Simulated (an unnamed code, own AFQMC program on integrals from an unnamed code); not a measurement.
# MnS (quartet): AFQMC on the coupled-cluster ladder, def2-TZVP

Aim: compute MnS (quartet) with auxiliary-field quantum Monte Carlo on the same integrals as coupled cluster, and set the energies side by side.

The runs use the unnamed code, Gaussian basis, and an in-house AFQMC program on its integrals; all values are calculated; def2-TZVP, frozen cores.

The runs, in order: CCSD(T) on UHF; PBE (unrestricted); CCSDT(Q) on UHF; CCSD(T) on UHF; CCSD(T) on UHF; r2SCAN (unrestricted); PBE0 (unrestricted); B3LYP (unrestricted); wB97M-V (unrestricted); B2PLYP (unrestricted); Phaseless AFQMC, CISD trial on UHF; CCSD(T) on ROHF; CCSDT(Q) on ROHF; Phaseless AFQMC, CISD trial on ROHF.

12 further runs of the same task are left out: 2 that didn't finish, 10 set aside as unsound or not needed.

### 1 What is computed

The geometry is a PBE0/def2-TZVP stationary point (not a proven minimum) of the parent state, kept for this charge and spin.

2 atoms, charge 0, spin multiplicity 4.

Atoms are counted from 1 here; the program's logs count them from 0.

Bond lengths: Mn1–S2 2.056 Å.

### 2 CCSD(T) on UHF

in.yaml reads:

```yaml
crystal:
  periodic: [false, false, false]
  atoms:
    - {symbol: Mn, position_ang: [0.000000, 0.000000, 0.000000]}
    - {symbol: S, position_ang: [0.000000, 0.000000, 2.056200]}
basis:
  gaussian: {orbitals: def2-TZVP}
magnetization: {spin_polarized: true, initial_magnetization: 3}
correlation: {method: ccsd_t, electrons: outside_noble_gas, hamiltonian_folder: ham}
```

On the command line:

```sh
> dft run in.yaml --threads 1 --pin off --events-out ev --progress --plain --max-ram 16896MiB --backend cuda --devices 0, --max-vram 18GiB
```

Log (excerpt; [...] marks lines left out):

```text
Functional definition: HF
  name "HF"
  cite "Fock, Z. Phys. 61, 126 (1930) doi:10.1007/BF01340294"
  parent pbe
[...]
643 factors; integrals over basis functions are off by at most 8.7e-4 eV
[...]
mean field -42105.68965248 eV, -1547.3555544672 hartree, gradient 1.9e-6 eV, S^2 5.656439; 14 other end points of the search recorded, 0 dependent functions left out
determinant -42105.68965248 eV, -1547.3555544672 hartree, with singles and doubles -42113.29189721 eV, -1547.6349318081 hartree
determinant -42104.62762578 eV, -1547.3165257057 hartree, with singles and doubles -42112.41725539 eV, -1547.6027893141 hartree
determinant -42103.46882056 eV, -1547.2739403995 hartree, with singles and doubles -42112.50989377 eV, -1547.6061937116 hartree
determinant -42103.41678614 eV, -1547.2720281697 hartree, with singles and doubles -42112.68915353 eV, -1547.6127813862 hartree
determinant -42102.61067986 eV, -1547.2424043103 hartree, with singles and doubles -42110.57438846 eV, -1547.5350652033 hartree
14 core orbitals not correlated: weight in the atoms' cores, before any rotation towards them, 0.999 or more for the frozen orbitals, at most 0.001 for the correlated occupied ones
reference -42105.68965248 eV, -1547.3555544672 hartree; 8, 5 occupied and 60, 63 virtual orbitals, 643 factors
second order -6.62246487 eV of doubles, -0.00000000 eV of singles
cycle   1  -7.59064575 eV  change   -3.0e-1 eV  update   3.0e-2
[...]
cycle  20  -7.69834635 eV  change    3.9e-7 eV  update   1.1e-5
perturbative correction -0.36276212 eV, -0.0133312621 hartree
WARN: the results are in doubt because among natural orbitals the method converges to other amplitudes
Total energy: -42113.75076095 eV, -1547.6517947396 hartree
In doubt: among natural orbitals the method converges to other amplitudes
```

Wall time 6.5 s (1 × NVIDIA H100 80GB HBM3 with 1 thread of AMD EPYC 7R13 (Zen 3), shared host); peak host memory 1.7 GiB.

From the report: ⟨S²⟩ of the determinant 5.656 (pure quartet: 3.75); correlation -8.0611 eV; T1 0.060; largest double amplitude 0.04. The determinant is far from a pure spin state, so its energy mixes those of several spin states (harmless only where they are near-degenerate, as at dissociation). Mind the lines of doubt at the end of the log.

This run also writes the integrals to the folder ham.

### 3 PBE (unrestricted)

in.yaml, as its differences from that of step 2:

```diff
@@ -8,2 +8,3 @@
 magnetization: {spin_polarized: true, initial_magnetization: 3}
-correlation: {method: ccsd_t, electrons: outside_noble_gas, hamiltonian_folder: ham}
+hamiltonian: {xc: {name: PBE}}
+output: {orbitals: {seedname: orbitals}}
```

On the command line:

```sh
> dft run in.yaml --threads 1 --pin off --events-out ev --progress --plain --max-ram 5632MiB --backend cpu
```

Log (excerpt; [...] marks lines left out):

```text
Functional definition: PBE
  name "PBE"
  cite "Perdew, Burke & Ernzerhof, Phys. Rev. Lett. 77, 3865 (1996) doi:10.1103/PhysRevLett.77.3865"
  parent pbe
[...]
703 factors; their error is unknown
[...]
mean field -42144.24452767 eV, -1548.7724199968 hartree, gradient 1.0e-5 eV, S^2 4.465569; 25 other end points of the search recorded, 0 dependent functions left out
reference -42144.24456129 eV, -1548.7724212326 hartree; 22, 19 occupied and 60, 63 virtual orbitals, 703 factors
Total energy: -42144.24456129 eV, -1548.7724212326 hartree
```

Wall time 27 s (1 thread of AMD EPYC 7R13 (Zen 3), shared host); peak memory 1.7 GiB.

From the report: ⟨S²⟩ of the determinant 4.466 (pure quartet: 3.75). The determinant is far from a pure spin state, so its energy mixes those of several spin states (harmless only where they are near-degenerate, as at dissociation).

### 4 CCSDT(Q) on UHF

in.yaml, as its differences from that of step 3:

```diff
@@ -8,3 +8,2 @@
 magnetization: {spin_polarized: true, initial_magnetization: 3}
-hamiltonian: {xc: {name: PBE}}
-output: {orbitals: {seedname: orbitals}}
+correlation: {method: ccsdt_q, electrons: outside_noble_gas}
```

On the command line:

```sh
> dft run in.yaml --threads 1 --pin off --events-out ev --progress --plain --max-ram 16896MiB --backend cuda --devices 0, --max-vram 18GiB
```

Log (excerpt; [...] marks lines left out):

```text
Functional definition: HF
  name "HF"
  cite "Fock, Z. Phys. 61, 126 (1930) doi:10.1007/BF01340294"
  parent pbe
[...]
1125 factors; integrals over basis functions are off by at most 2.2e-7 eV
[...]
mean field -42105.68967646 eV, -1547.3555553482 hartree, gradient 2.8e-6 eV, S^2 5.656439; 15 other end points of the search recorded, 0 dependent functions left out
determinant -42105.68967646 eV, -1547.3555553482 hartree, with singles and doubles -42113.29456016 eV, -1547.6350296696 hartree
determinant -42104.62765329 eV, -1547.3165267167 hartree, with singles and doubles -42112.41728792 eV, -1547.6027905092 hartree
determinant -42103.46884650 eV, -1547.2739413527 hartree, with singles and doubles -42112.50991635 eV, -1547.6061945412 hartree
determinant -42103.41681055 eV, -1547.2720290668 hartree, with singles and doubles -42112.68917535 eV, -1547.6127821883 hartree
determinant -42103.05353467 eV, -1547.2586789246 hartree, with singles and doubles -42111.43834168 eV, -1547.5668148985 hartree
determinant -42102.61069956 eV, -1547.2424050343 hartree, with singles and doubles -42110.57447134 eV, -1547.5350682492 hartree
14 core orbitals not correlated: weight in the atoms' cores, before any rotation towards them, 0.999 or more for the frozen orbitals, at most 0.001 for the correlated occupied ones
reference -42105.68967646 eV, -1547.3555553482 hartree; 8, 5 occupied and 60, 63 virtual orbitals, 1125 factors
second order -6.62247180 eV of doubles, -0.00000000 eV of singles
cycle   1  -7.17680913 eV  change   -5.5e-1 eV  update   9.7e-2
[...]
cycle  52  -8.22298910 eV  change   -2.4e-7 eV  update   8.3e-8
perturbative correction -0.07125068 eV, -0.0026184142 hartree
WARN: the results are in doubt because among natural orbitals the method converges to other amplitudes
Total energy: -42113.98391623 eV, -1547.6603630379 hartree
In doubt: among natural orbitals the method converges to other amplitudes
```

Wall time 29 s (1 × NVIDIA H100 80GB HBM3 with 1 thread of AMD EPYC 7R13 (Zen 3), shared host); peak host memory 1.7 GiB.

From the report: ⟨S²⟩ of the determinant 5.656 (pure quartet: 3.75); correlation -8.2942 eV; T1 0.053; largest double amplitude 0.21. The determinant is far from a pure spin state, so its energy mixes those of several spin states (harmless only where they are near-degenerate, as at dissociation). The program marks this result as in doubt; its last lines say why.

### 5 CCSD(T) on UHF

in.yaml reads:

```yaml
crystal:
  periodic: [false, false, false]
  atoms:
    - {symbol: Mn, position_ang: [0.000000, 0.000000, 0.000000]}
    - {symbol: S, position_ang: [0.000000, 0.000000, 2.056200]}
basis:
  gaussian: {orbitals: def2-TZVPP}
magnetization: {spin_polarized: true, initial_magnetization: 3}
correlation: {method: ccsd_t, electrons: outside_noble_gas}
```

Same command.

Log (excerpt; [...] marks lines left out):

```text
Functional definition: HF
  name "HF"
  cite "Fock, Z. Phys. 61, 126 (1930) doi:10.1007/BF01340294"
  parent pbe
[...]
701 factors; integrals over basis functions are off by at most 1.2e-3 eV
[...]
mean field -42105.81913824 eV, -1547.3603129809 hartree, gradient 1.6e-6 eV, S^2 5.667956; 13 other end points of the search recorded, 0 dependent functions left out
determinant -42105.81913824 eV, -1547.3603129809 hartree, with singles and doubles -42113.98554653 eV, -1547.6604229503 hartree
determinant -42104.77101937 eV, -1547.3217953228 hartree, with singles and doubles -42113.02949679 eV, -1547.6252887705 hartree
determinant -42103.62508959 eV, -1547.2796831803 hartree, with singles and doubles -42113.20670233 eV, -1547.6318009537 hartree
determinant -42102.68996662 eV, -1547.2453180450 hartree, with singles and doubles -42111.31452994 eV, -1547.5622649010 hartree
determinant -42103.50780288 eV, -1547.2753729732 hartree, with singles and doubles -42113.50637927 eV, -1547.6428138784 hartree
14 core orbitals not correlated: weight in the atoms' cores, before any rotation towards them, 0.999 or more for the frozen orbitals, at most 0.001 for the correlated occupied ones
reference -42105.81913824 eV, -1547.3603129809 hartree; 8, 5 occupied and 84, 87 virtual orbitals, 701 factors
second order -7.20634395 eV of doubles, -0.00000000 eV of singles
cycle   1  -8.13319238 eV  change   -5.8e-1 eV  update   3.4e-2
[...]
cycle  23  -8.26085059 eV  change    6.6e-6 eV  update   5.8e-6
perturbative correction -0.40156354 eV, -0.0147571879 hartree
WARN: the results are in doubt because among natural orbitals the method converges to other amplitudes
Total energy: -42114.48155237 eV, -1547.6786508286 hartree
In doubt: among natural orbitals the method converges to other amplitudes
```

It took 8 s on 1 × NVIDIA H100 80GB HBM3 with 1 thread of AMD EPYC 7R13 (Zen 3), shared host; peak host memory 1.7 GiB.

From the report: ⟨S²⟩ of the determinant 5.668 (pure quartet: 3.75); correlation -8.6624 eV; T1 0.066; largest double amplitude 0.04. The determinant is far from a pure spin state, so its energy mixes those of several spin states (harmless only where they are near-degenerate, as at dissociation). Mind the lines of doubt at the end of the log.

### 6 CCSD(T) on UHF

in.yaml, as its differences from that of step 5:

```diff
@@ -6,3 +6,3 @@
 basis:
-  gaussian: {orbitals: def2-TZVPP}
+  gaussian: {orbitals: "def2-QZVPP.json"}
 magnetization: {spin_polarized: true, initial_magnetization: 3}
```

Same command.

Log (excerpt; [...] marks lines left out):

```text
Functional definition: HF
  name "HF"
  cite "Fock, Z. Phys. 61, 126 (1930) doi:10.1007/BF01340294"
  parent pbe
[...]
1108 factors; integrals over basis functions are off by at most 9.3e-4 eV
[...]
mean field -42106.75734547 eV, -1547.3947914608 hartree, gradient 2.2e-6 eV, S^2 5.671120; 14 other end points of the search recorded, 0 dependent functions left out
determinant -42106.75734547 eV, -1547.3947914608 hartree, with singles and doubles -42115.57711527 eV, -1547.7189120228 hartree
determinant -42105.71109650 eV, -1547.3563425203 hartree, with singles and doubles -42114.62705555 eV, -1547.6839979718 hartree
determinant -42104.56507610 eV, -1547.3142270474 hartree, with singles and doubles -42114.81018976 eV, -1547.6907280301 hartree
determinant -42103.62835115 eV, -1547.2798030406 hartree, with singles and doubles -42112.81561150 eV, -1547.6174286310 hartree
determinant -42104.43594329 eV, -1547.3094815040 hartree, with singles and doubles -42115.12425286 eV, -1547.7022696362 hartree
14 core orbitals not correlated: weight in the atoms' cores, before any rotation towards them, 0.999 or more for the frozen orbitals, at most 0.001 for the correlated occupied ones
reference -42106.75734547 eV, -1547.3947914608 hartree; 8, 5 occupied and 148, 151 virtual orbitals, 1108 factors
second order -7.84756951 eV of doubles, -0.00000000 eV of singles
cycle   1  -8.70841323 eV  change   -9.7e-1 eV  update   3.9e-2
[...]
cycle  23  -8.85180716 eV  change    7.5e-6 eV  update   6.9e-6
perturbative correction -0.46791298 eV, -0.0171954847 hartree
WARN: the results are in doubt because among natural orbitals the method converges to other amplitudes
Total energy: -42116.07706560 eV, -1547.7372848586 hartree
In doubt: among natural orbitals the method converges to other amplitudes
```

Wall time 13 s (1 × NVIDIA H100 80GB HBM3 with 1 thread of AMD EPYC 7R13 (Zen 3), shared host); peak host memory 1.7 GiB.

From the report: ⟨S²⟩ of the determinant 5.671 (pure quartet: 3.75); correlation -9.3197 eV; T1 0.069; largest double amplitude 0.03. The determinant is far from a pure spin state, so its energy mixes those of several spin states (harmless only where they are near-degenerate, as at dissociation). Mind the lines of doubt at the end of the log.

### 7 r2SCAN (unrestricted)

in.yaml reads:

```yaml
crystal:
  periodic: [false, false, false]
  atoms:
    - {symbol: Mn, position_ang: [0.000000, 0.000000, 0.000000]}
    - {symbol: S, position_ang: [0.000000, 0.000000, 2.056200]}
basis:
  gaussian: {orbitals: def2-TZVP}
magnetization: {spin_polarized: true, initial_magnetization: 3}
hamiltonian: {xc: {name: r2SCAN}}
```

On the command line:

```sh
> dft run in.yaml --threads 1 --pin off --events-out ev --progress --plain --max-ram 5632MiB --backend cpu
```

Log (excerpt; [...] marks lines left out):

```text
Functional definition: r2SCAN
  name "r2SCAN"
  cite "Furness, Kaplan, Ning, Perdew & Sun, J. Phys. Chem. Lett. 11, 8208 (2020) doi:10.1021/acs.jpclett.0c02405"
  cite "Furness, Kaplan, Ning, Perdew & Sun, J. Phys. Chem. Lett. 11, 9248 (2020) doi:10.1021/acs.jpclett.0c03077"
  parent r2scan
[...]
703 factors; their error is unknown
[...]
mean field -42153.70125415 eV, -1549.1199482850 hartree, gradient 3.8e-6 eV, S^2 4.672077; 25 other end points of the search recorded, 0 dependent functions left out
reference -42153.70127291 eV, -1549.1199489745 hartree; 22, 19 occupied and 60, 63 virtual orbitals, 703 factors
Total energy: -42153.70127291 eV, -1549.1199489745 hartree
```

It took 61 s on 1 thread of AMD EPYC 7R13 (Zen 3), shared host; peak memory 1.7 GiB.

From the report: ⟨S²⟩ of the determinant 4.672 (pure quartet: 3.75). The determinant is far from a pure spin state, so its energy mixes those of several spin states (harmless only where they are near-degenerate, as at dissociation).

### 8 PBE0 (unrestricted)

in.yaml, as its differences from that of step 7:

```diff
@@ -8,2 +8,3 @@
 magnetization: {spin_polarized: true, initial_magnetization: 3}
-hamiltonian: {xc: {name: r2SCAN}}
+hamiltonian: {xc: {name: PBE0}}
+output: {orbitals: {seedname: orbitals}}
```

Launched as before.

Log (excerpt; [...] marks lines left out):

```text
Functional definition: PBE0
  name "PBE0"
  cite "Adamo & Barone, J. Chem. Phys. 110, 6158 (1999) doi:10.1063/1.478522"
  cite "Perdew, Burke & Ernzerhof, Phys. Rev. Lett. 77, 3865 (1996) doi:10.1103/PhysRevLett.77.3865"
  parent pbe
[...]
643 factors; integrals over basis functions are off by at most 8.7e-4 eV
[...]
mean field -42145.23979232 eV, -1548.8089952982 hartree, gradient 1.2e-5 eV, S^2 4.912264; 10 other end points of the search recorded, 0 dependent functions left out
reference -42145.23981915 eV, -1548.8089962841 hartree; 22, 19 occupied and 60, 63 virtual orbitals, 643 factors
Total energy: -42145.23981915 eV, -1548.8089962841 hartree
```

Wall time 15 s (1 thread of AMD EPYC 7R13 (Zen 3), shared host); peak memory 1.7 GiB.

From the report: ⟨S²⟩ of the determinant 4.912 (pure quartet: 3.75). The determinant is far from a pure spin state, so its energy mixes those of several spin states (harmless only where they are near-degenerate, as at dissociation).

### 9 B3LYP (unrestricted)

in.yaml, as its differences from that of step 8:

```diff
@@ -8,3 +8,2 @@
 magnetization: {spin_polarized: true, initial_magnetization: 3}
-hamiltonian: {xc: {name: PBE0}}
-output: {orbitals: {seedname: orbitals}}
+hamiltonian: {xc: {name: B3LYP}}
```

Same command.

Log (excerpt; [...] marks lines left out):

```text
Functional definition: B3LYP
  name "B3LYP"
  cite "Stephens, Devlin, Chabalowski & Frisch, J. Phys. Chem. 98, 11623 (1994) doi:10.1021/j100096a001"
  cite "Becke, Phys. Rev. A 38, 3098 (1988) doi:10.1103/PhysRevA.38.3098"
  cite "Lee, Yang & Parr, Phys. Rev. B 37, 785 (1988) doi:10.1103/PhysRevB.37.785"
  cite "Vosko, Wilk & Nusair, Can. J. Phys. 58, 1200 (1980) doi:10.1139/p80-159"
[...]
643 factors; integrals over basis functions are off by at most 8.7e-4 eV
[...]
mean field -42156.24782407 eV, -1549.2135330036 hartree, gradient 1.4e-5 eV, S^2 4.735614; 13 other end points of the search recorded, 0 dependent functions left out
reference -42156.24800119 eV, -1549.2135395126 hartree; 22, 19 occupied and 60, 63 virtual orbitals, 643 factors
Total energy: -42156.24800119 eV, -1549.2135395126 hartree
```

It took 20 s on 1 thread of AMD EPYC 7R13 (Zen 3), shared host; peak memory 1.7 GiB.

From the report: ⟨S²⟩ of the determinant 4.736 (pure quartet: 3.75). The determinant is far from a pure spin state, so its energy mixes those of several spin states (harmless only where they are near-degenerate, as at dissociation).

### 10 wB97M-V (unrestricted)

in.yaml, as its differences from that of step 9:

```diff
@@ -8,2 +8,3 @@
 magnetization: {spin_polarized: true, initial_magnetization: 3}
-hamiltonian: {xc: {name: B3LYP}}
+hamiltonian: {xc: {name: wB97M-V}}
+output: {orbitals: {seedname: orbitals}}
```

The command is unchanged.

Log (excerpt; [...] marks lines left out):

```text
Functional definition: wB97M-V
  name "wB97M-V"
  cite "Mardirossian & Head-Gordon, J. Chem. Phys. 144, 214110 (2016) doi:10.1063/1.4952647"
  cite "Becke, J. Chem. Phys. 107, 8554 (1997) doi:10.1063/1.475007"
  cite "Vydrov & Van Voorhis, J. Chem. Phys. 133, 244103 (2010) doi:10.1063/1.3521275"
  # Of w^i u^j: cxij and so on, Table III.
[...]
  gx(w, u) = 1 - cx + cx01*u + cx10*w
  gss(w, u) = css00 + css04*u^4 + css10*w + css20*w^2 + css43*w^4*u^3
  gos(w, u) = cos00 + cos10*w + (cos20 + cos21*u)*w^2 + (cos60 + cos61*u)*w^6
[...]
      + integral(e_c_pw_mod_opposite_spin*gos(b97_w_opposite, b97_u_opposite)) + vv10(b, c)
643 factors; integrals over basis functions are off by at most 8.7e-4 eV
121 factors; integrals over basis functions are off by at most 7.2e-5 eV
[...]
mean field -42152.49600854 eV, -1549.0756563260 hartree, gradient 2.4e-5 eV, S^2 4.978814; 9 other end points of the search recorded, 0 dependent functions left out
reference -42152.49604436 eV, -1549.0756576422 hartree; 22, 19 occupied and 60, 63 virtual orbitals, 643 factors
Total energy: -42152.49604436 eV, -1549.0756576422 hartree
```

Wall time 43 s (1 thread of AMD EPYC 7R13 (Zen 3), shared host); peak memory 1.7 GiB.

From the report: ⟨S²⟩ of the determinant 4.979 (pure quartet: 3.75). The determinant is far from a pure spin state, so its energy mixes those of several spin states (harmless only where they are near-degenerate, as at dissociation).

### 11 B2PLYP (unrestricted)

in.yaml, as its differences from that of step 10:

```diff
@@ -8,3 +8,3 @@
 magnetization: {spin_polarized: true, initial_magnetization: 3}
-hamiltonian: {xc: {name: wB97M-V}}
-output: {orbitals: {seedname: orbitals}}
+hamiltonian: {xc: {name: B2PLYP}}
+correlation: {electrons: outside_noble_gas}
```

Launched as before.

Log (excerpt; [...] marks lines left out):

```text
Functional definition: B2PLYP
  name "B2PLYP"
  cite "Grimme, J. Chem. Phys. 124, 034108 (2006) doi:10.1063/1.2148954"
  cite "Becke, Phys. Rev. A 38, 3098 (1988) doi:10.1103/PhysRevA.38.3098"
  cite "Lee, Yang & Parr, Phys. Rev. B 37, 785 (1988) doi:10.1103/PhysRevB.37.785"
[...]
643 factors; integrals over basis functions are off by at most 8.7e-4 eV
[...]
mean field -42141.24925244 eV, -1548.6623456627 hartree, gradient 2.2e-6 eV, S^2 5.417522; 8 other end points of the search recorded, 0 dependent functions left out
14 core orbitals not correlated: weight in the atoms' cores, before any rotation towards them, 0.999 or more for the frozen orbitals, at most 0.000 for the correlated occupied ones
reference -42141.24936613 eV, -1548.6623498405 hartree; 8, 5 occupied and 60, 63 virtual orbitals, 643 factors
second order -9.13304720 eV of doubles, -0.00000000 eV of singles
Total energy: -42143.71528887 eV, -1548.7529708298 hartree
```

Wall time 17 s (1 thread of AMD EPYC 7R13 (Zen 3), shared host); peak memory 1.7 GiB.

From the report: ⟨S²⟩ of the determinant 5.418 (pure quartet: 3.75). The determinant is far from a pure spin state, so its energy mixes those of several spin states (harmless only where they are near-degenerate, as at dissociation).

(Continued in part 2 of 2.)
